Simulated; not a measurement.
**Ga2AsP: debugging inputs**

This session on Ga2AsP sets out to alter the input in ways that users do by mistake, and trace each outcome to its cause.

Method: DFT PBEsol, scalar-relativistic, plane waves, PAW for the base; runs at other levels say so in their headings and inputs.

2 further runs of the same task are left out: 1 that didn't finish, 1 set aside as unsound or not needed.

### 1 Starting point

It takes space group R3m (No. 160, trigonal). The conventional cell has a = 3.930 Å, b = 3.930 Å, c = 19.252 Å, α = 90.00°, β = 90.00°, γ = 120.00°. Around Ga (site symmetry 3m) lie 3 P at 2.39 Å and 1 As at 2.45 Å. Ga (site symmetry 3m) is surrounded by 1 P at 2.36 Å and 3 As at 2.42 Å. P (site symmetry 3m) is surrounded by 4 Ga at 2.36 to 2.39 Å. As (site symmetry 3m) is surrounded by 4 Ga at 2.42 to 2.45 Å.

Structure file:

```cif
data_structure
_symmetry_space_group_name_H-M 'P 1'
_symmetry_Int_Tables_number 1
_cell_length_a 6.8066
_cell_length_b 6.8066
_cell_length_c 6.8066
_cell_angle_alpha 33.561
_cell_angle_beta 33.561
_cell_angle_gamma 33.561
_cell_volume 85.84
loop_
_atom_site_label
_atom_site_type_symbol
_atom_site_fract_x
_atom_site_fract_y
_atom_site_fract_z
_atom_site_occupancy
Ga1 Ga 0.99756 0.99756 0.99756 1
Ga2 Ga 0.50249 0.50249 0.50249 1
P1 P 0.62502 0.62502 0.62502 1
As1 As 0.12493 0.12493 0.12493 1
```

The structure comes from the Materials Project (structure only); it is used as listed.

### 2 The base input

File input.yaml:

```yaml
crystal:
  lattice:
    - [1.965109438, 1.134556463, 6.4172648725]
    - [-1.965109438, 1.134556463, 6.4172648725]
    - [0.0, -2.2691129261, 6.4172648725]
  atoms:
    - { symbol: Ga, position: [0.9975557, 0.9975557, 0.9975557] }
    - { symbol: Ga, position: [0.50249104, 0.50249104, 0.50249104] }
    - { symbol: P, position: [0.62501978, 0.62501978, 0.62501978] }
    - { symbol: As, position: [0.12493347, 0.12493347, 0.12493347] }
basis:
  ecutwfc: 420
kpoints:
  mp_grid: { grid: [12, 12, 12] }
hamiltonian:
  xc: pbesol
scf:
  occupations: { method: gaussian, width: 0.02 }
output:
  forces: true
  stress: true
  eigenvalues: true
  populations: true
```

It was run beforehand and gave: -3260.2195 eV/atom at zero smearing, pressure -0.40 GPa, largest force 0.025 eV/Å, gap on the mesh 0.93 eV, in 8 SCF cycles and 46 s.


### 3 Trial 1

input.yaml: that of step 2 with these lines changed.

```diff
@@ -11,3 +11,3 @@
 basis:
-  ecutwfc: 420
+  ecutwfc: 110
 kpoints:
@@ -18,2 +18,3 @@
   occupations: { method: gaussian, width: 0.02 }
+  max_iter: 53
 output:
@@ -22,2 +23 @@
   eigenvalues: true
-  populations: true
```

The run is started by

```console
dft run input.yaml --threads 1 --pin off --max-ram 2560MiB --backend cpu --events-out ev --progress --plain --runs-dir out
```

Output, shortened:

```text
Warning: basis.ecutwfc = 110 eV is below the records' recommended 420 eV, and the density's cutoff is lower with it unless basis.ecutrho_ratio is high enough to keep the records' density cutoff: compare with a run at a higher cutoff
Warning: RAYON_NUM_THREADS=1 ignored (pool sized by the plan → 1); use --threads N
[...]
Pseudopotentials: kind: paw
Pseudopotential: Ga, paw, valence charge 13, recommended cutoff 420 eV (normal), Ga.paw
Pseudopotential: P, paw, valence charge 5, recommended cutoff 420 eV (normal), P.paw
Pseudopotential: As, paw, valence charge 15, recommended cutoff 420 eV (normal), As.paw
Functional definition: PBEsol
[...]
Crystal: 4 atoms, lattice volume = 85.845 Å³
Basis set: ecut = 110 eV, 221 PW (Γ), FFT grids on a1−a3, a2−a3, a3, exchange–correlation on 30×30×48 points (8 copies of the dense FFT grid, shifted against one another)
Bands: 28, of which v1, the nominal top of the filled ones, is band 23 counted from 1 (22 counted from 0)
Symmetry: 6 space group operations
Space group: R3m (ITA 160), of the structure as read, at distance tolerance 4.4e-5 Å
k-points: 189 of 1728 (time reversal used)
[...]
SCF iter   1: F=—  HF=-12842.246125 eV  |F-HF|=—  |Δ(HF+E_count)|=         —  Δρ=5.17e-1  dr2=1.13e2  ethr=1.77e-3  ⟨swp⟩=4.7  Hψ=18666  notcnv=0
[...]
SCF iter   9: F=-12705.256413 eV  HF=-12705.256413 eV  |F-HF|=7.96e-9  |Δ(HF+E_count)|=   2.47e-7  Δρ=6.45e-6  dr2=2.77e-8  ethr=2.17e-10  ⟨swp⟩=6.2  Hψ=20825  notcnv=0
[...]
SCF converged after 9 iterations
Free energy (F): -12705.256413 eV
[...]
E sigma→0 (E₀):  -12705.256402 eV
Entropy (-TS):   -0.000020 eV (-0.005 meV/atom)
Fermi energy:    5.893267 eV
[...]
--- Forces (eV/Å), atoms counted from 1 ---
  atom   1  Ga    -0.00000000     0.00000000    -7.06719737
  atom   2  Ga     0.00000000    -0.00000000     7.89855892
  atom   3  P      0.00000000    -0.00000000     0.07045799
  atom   4  As     0.00000000     0.00000000    -0.89875060
[...]
--- Stress (GPa, compression-positive) ---
      -20.042761       0.000000       0.000000
        0.000000     -20.042761      -0.000000
        0.000000      -0.000000     -12.496211
  P = ⅓ Tr σ = -17.5272 GPa (-175.272 kbar)
--- Band table (eV; the first three rows and the last of 189) ---
  k-point 0: bands = ["-44.4614", "-44.4614", "-44.3352", "-43.7160", "-43.7160", "-23.3221", "-23.3221", "-23.1493", "-23.0095", "-23.0095", "-22.6549", "-22.3590", "-22.3590", "-20.9853", "-20.9853", "-7.3481", "-4.6258", "-1.4168", "4.4572", "4.7239", "4.7239", "5.8321", "5.8959", [...]
[...]
```

It took 9.8 s on 1 thread of Intel Xeon Platinum 8488C (Sapphire Rapids), shared host; peak memory 0.41 GiB.

What went wrong: The run ends without an error, yet its numbers are not those of the crystal and state that were meant. The fault is a cutoff far under the potentials' need. The plane waves can't represent the pseudo-wavefunctions. It gives an energy at zero smearing 83.91 eV per atom above the sound run's, a pressure of -17.5 GPa against -0.4, a largest force of 7.90 eV/Å against 0.02 and no gap against 0.93 eV. The cure is the recommended cutoff.

### 4 Trial 2

input.yaml: that of step 2 with these lines changed.

```diff
@@ -16,2 +16,3 @@
   xc: pbesol
+  hubbard: { sites: [{ species: Fe, l: d, u_eff: 4.0 }] }
 scf:
@@ -22,2 +23 @@
   eigenvalues: true
-  populations: true
```

The run is started by

```console
dft run input.yaml --threads 1 --pin off --max-ram 2560MiB --backend cpu --events-out ev --progress --plain --runs-dir out
```

Output:

```text
Error: inconsistent input (hamiltonian.hubbard.sites[].species, crystal.atoms): hamiltonian.hubbard: Fe is not a species of this cell
```

Wall time 0.38 s (1 thread of Intel Xeon Platinum 8488C (Sapphire Rapids), shared host); peak memory 0.099 GiB.

**Diagnosis.** The input was turned down. The fault is a Hubbard U on a species that isn't in the cell. The entry names no atom of the cell. The cure is the entry removed.

### 5 Trial 3

File input.yaml:

```yaml
crystal:
  lattice:
    - [1.965109438, 1.134556463, 6.4172648725]
    - [-1.965109438, 1.134556463, 6.4172648725]
    - [0.0, -2.2691129261, 6.4172648725]
  atoms:
    - { symbol: Ga, position: [0.0, 0.0, 19.2047] }
    - { symbol: Ga, position: [0.0, 0.0, 9.6739] }
    - { symbol: P, position: [0.0, 0.0, 12.0328] }
    - { symbol: As, position: [0.0, 0.0, 2.4052] }
basis:
  ecutwfc: 420
kpoints:
  mp_grid: { grid: [6, 6, 6] }
hamiltonian:
  xc: pbesol
scf:
  occupations: { method: gaussian, width: 0.1 }
  max_iter: 78
output:
  forces: true
  stress: true
  eigenvalues: true
```

The run is started by

```console
dft run input.yaml --threads 1 --pin off --max-ram 2560MiB --backend cpu --events-out ev --progress --plain --runs-dir out
```

Output, shortened:

```text
Warning: RAYON_NUM_THREADS=1 ignored (pool sized by the plan → 1); use --threads N
[...]
Pseudopotentials: kind: paw
Pseudopotential: Ga, paw, valence charge 13, recommended cutoff 420 eV (normal), Ga.paw
Pseudopotential: P, paw, valence charge 5, recommended cutoff 420 eV (normal), P.paw
Pseudopotential: As, paw, valence charge 15, recommended cutoff 420 eV (normal), As.paw
Functional definition: PBEsol
[...]
Crystal: 4 atoms, lattice volume = 85.845 Å³
Basis set: ecut = 420 eV, 1701 PW (Γ), FFT grids on a1−a3, a2−a3, a3, exchange–correlation on 54×54×96 points (8 copies of the dense FFT grid, shifted against one another)
Bands: 28, of which v1, the nominal top of the filled ones, is band 23 counted from 1 (22 counted from 0)
Symmetry: 2 space group operations
Space group: Cm (ITA 8), of the structure as read, at distance tolerance 4.4e-5 Å
k-points: 68 of 216 (time reversal used)
[...]
SCF iter   1: F=—  HF=-13026.810030 eV  |F-HF|=—  |Δ(HF+E_count)|=         —  Δρ=2.31e-1  dr2=2.09e2  ethr=1.77e-3  ⟨swp⟩=8.3  Hψ=12125  notcnv=0
[...]
SCF iter  11: F=-12975.360919 eV  HF=-12975.360919 eV  |F-HF|=8.91e-11  |Δ(HF+E_count)|=   1.39e-7  Δρ=5.83e-6  dr2=3.17e-8  ethr=2.17e-10  ⟨swp⟩=15.4  Hψ=16800  notcnv=0
[...]
SCF converged after 11 iterations
Free energy (F): -12975.360919 eV
[...]
E sigma→0 (E₀):  -12975.359809 eV
Entropy (-TS):   -0.002220 eV (-0.555 meV/atom)
Fermi energy:    7.523465 eV
[...]
--- Forces (eV/Å), atoms counted from 1 ---
  atom   1  Ga     0.00000000    -8.18460095    23.15996591
  atom   2  Ga     0.00000000    -4.99410288    14.01927281
  atom   3  P      0.00000000    43.03423772  -121.62995923
  atom   4  As     0.00000000   -29.85540330    84.45065420
[...]
--- Stress (GPa, compression-positive) ---
        1.372622       0.000000       0.000000
        0.000000      65.725079    -182.861587
        0.000000    -182.861603     511.911907
  P = ⅓ Tr σ = 193.0032 GPa (1930.032 kbar)
--- Band table (eV; the first three rows and the last of 68) ---
[...]
```

Run time: 31 s. Hardware: 1 thread of Intel Xeon Platinum 8488C (Sapphire Rapids), shared host; peak memory 0.45 GiB.

What went wrong: The run finishes without an error. The fault is Cartesian positions typed as fractional ones. The positions, taken modulo the cell, no longer form the crystal. It gives an energy at zero smearing 16.38 eV per atom above the sound run's, a pressure of 193.0 GPa against -0.4, a largest force of 129.02 eV/Å against 0.02 and no gap against 0.93 eV. The cure is fractional positions.

### 6 Trial 4

input.yaml: that of step 2 with these lines changed.

```diff
@@ -2,5 +2,5 @@
   lattice:
-    - [1.965109438, 1.134556463, 6.4172648725]
-    - [-1.965109438, 1.134556463, 6.4172648725]
-    - [0.0, -2.2691129261, 6.4172648725]
+    - [1.0398907171, 0.6003811854, 3.3958689734]
+    - [-1.0398907171, 0.6003811854, 3.3958689734]
+    - [0.0, -1.2007623709, 3.3958689734]
   atoms:
@@ -17,3 +17,4 @@
 scf:
-  occupations: { method: gaussian, width: 0.02 }
+  occupations: { method: gaussian, width: 0.1 }
+  max_iter: 91
 output:
@@ -22,2 +23 @@
   eigenvalues: true
-  populations: true
```

The run is started by

```console
dft run input.yaml --threads 1 --pin off --max-ram 2560MiB --backend cpu --events-out ev --progress --plain --runs-dir out
```

Output, shortened:

```text
Warning: RAYON_NUM_THREADS=1 ignored (pool sized by the plan → 1); use --threads N
[...]
Pseudopotentials: kind: paw
Pseudopotential: Ga, paw, valence charge 13, recommended cutoff 420 eV (normal), Ga.paw
Pseudopotential: P, paw, valence charge 5, recommended cutoff 420 eV (normal), P.paw
Pseudopotential: As, paw, valence charge 15, recommended cutoff 420 eV (normal), As.paw
Functional definition: PBEsol
[...]
Crystal: 4 atoms, lattice volume = 12.721 Å³
Basis set: ecut = 420 eV, 257 PW (Γ), FFT grids on a1−a3, a2−a3, a3, exchange–correlation on 30×30×50 points (8 copies of the dense FFT grid, shifted against one another)
Bands: 28, of which v1, the nominal top of the filled ones, is band 23 counted from 1 (22 counted from 0)
Symmetry: 6 space group operations
Space group: R3m (ITA 160), of the structure as read, at distance tolerance 2.3e-5 Å
k-points: 189 of 1728 (time reversal used)
[...]
SCF iter   1: F=—  HF=-12829.872764 eV  |F-HF|=—  |Δ(HF+E_count)|=         —  Δρ=1.94e0  dr2=3.01e2  ethr=1.77e-3  ⟨swp⟩=24.9  Hψ=63818  notcnv=0
[...]
SCF iter  11: F=-12725.942884 eV  HF=-12725.942884 eV  |F-HF|=2.24e-8  |Δ(HF+E_count)|=   6.23e-7  Δρ=2.05e-5  dr2=1.94e-8  ethr=2.17e-10  ⟨swp⟩=49.5  Hψ=113304  notcnv=0
[...]
SCF converged after 11 iterations
Free energy (F): -12725.942884 eV
[...]
E sigma→0 (E₀):  -12725.941138 eV
Entropy (-TS):   -0.003493 eV (-0.873 meV/atom)
Fermi energy:    73.158331 eV
[...]
--- Forces (eV/Å), atoms counted from 1 ---
  atom   1  Ga     0.00000000     0.00000000   -36.18722847
  atom   2  Ga     0.00000000    -0.00000000    42.04206557
  atom   3  P      0.00000000    -0.00000000    11.91185242
  atom   4  As     0.00000000     0.00000000   -17.76666691
[...]
--- Stress (GPa, compression-positive) ---
     6864.027747       0.000000      -0.000000
        0.000000    6864.027747       0.000000
       -0.000000       0.000000    6809.396724
  P = ⅓ Tr σ = 6845.8174 GPa (68458.174 kbar)
--- Band table (eV; the first three rows and the last of 189) ---
[... band rows left out ...]
[...]
```

Wall time 29 s (1 thread of Intel Xeon Platinum 8488C (Sapphire Rapids), shared host); peak memory 0.42 GiB.

What went wrong: The run finishes without an error. The fault is lattice vectors converted from bohr twice. Every length is 0.529 of its true value, so the cell is crushed to 15 % of its volume. It gives an energy at zero smearing 78.73 eV per atom above the sound run's, a pressure of 6845.8 GPa against -0.4, a largest force of 42.04 eV/Å against 0.02 and no gap against 0.93 eV. Remedy: the vectors in angstrom.

### 7 Trial 5: the input is changed

input.yaml: that of step 2 with these lines changed.

```diff
@@ -18,2 +18,3 @@
   occupations: { method: gaussian, width: 0.02 }
+  smearing: 0.1
 output:
@@ -22,2 +23 @@
   eigenvalues: true
-  populations: true
```

The run is started by

```console
dft run input.yaml --threads 1 --pin off --max-ram 2560MiB --backend cpu --events-out ev --progress --plain --runs-dir out
```

Output:

```text
Error: YAML parse error: error: line 19 column 3: unknown field `smearing`, expected one of max_iter, algorithm, n_extra_bands, self_checks, convergence, lower_state_search, omitted_lower_state_checks, lower_solution_reach, mixing, occupations, eigensolver, initial_density, exx
  --> <input>:19:3
   |
17 | scf:
18 |   occupations: { method: gaussian, width: 0.02 }
19 |   smearing: 0.1
   |   ^ unknown field `smearing`, expected one of max_iter, algorithm, n_extra_bands, self_checks, convergence, lower_state_search, omitted_lower_state_checks, lower_solution_reach, mixing, occupations, eigensolver, initial_density, exx
20 | output:
21 |   forces: true
   |
```

Run time: 0.03 s. Hardware: 1 thread of Intel Xeon Platinum 8488C (Sapphire Rapids), shared host; peak memory 0.028 GiB.

Cause: The input was turned down. The fault is a key that the program doesn't know. The parser takes only the keys that it knows. The cure is the key removed, its setting being given under the right name.

### 8 Trial 6: an altered input

input.yaml: that of step 2 with these lines changed.

```diff
@@ -9,3 +9,3 @@
     - { symbol: P, position: [0.62501978, 0.62501978, 0.62501978] }
-    - { symbol: As, position: [0.12493347, 0.12493347, 0.12493347] }
+    - { symbol: As, position: [0.12493347, 0.12493347, 0.12493347], spin: 2.0 }
 basis:
@@ -23 +23,3 @@
   populations: true
+magnetization:
+  spin_polarized: false
```

The run is started by

```console
dft run input.yaml --threads 1 --pin off --max-ram 2560MiB --backend cpu --events-out ev --progress --plain --runs-dir out
```

Output:

```text
Error: inconsistent input (magnetization.spin_polarized): false but per-atom `spin:`, `per_species`, `initial_magnetization`, `magnetic_field`, or `spin_locking` is set
```

It took 0.03 s on 1 thread of Intel Xeon Platinum 8488C (Sapphire Rapids), shared host; peak memory 0.038 GiB.

What went wrong: The program refused the input before any cycle. The fault is starting moments without spin polarisation. Moments need two spin channels. The cure is the moments removed, as the crystal is non-magnetic.

### 9 Outcome

| quantity | value |
| --- | --- |
| trial 1 | a cutoff far under the potentials' need: converged, wrong result |
| trial 2 | a Hubbard U on a species that isn't in the cell: refused |
| trial 3 | Cartesian positions typed as fractional ones: converged, wrong result |
| trial 4 | lattice vectors converted from bohr twice: converged, wrong result |
| trial 5 | a key that the program doesn't know: refused |
| trial 6 | starting moments without spin polarisation: refused |

What this shows: Of the 6 altered inputs in this session: 3 refused and 3 finished with a wrong result. In some runs cutoff or mesh lie under the advised values, so their numbers carry a basis error. Where forces pass 15 eV/Å atoms stand far too close, the PAW spheres overlap strongly and those numbers are rough.
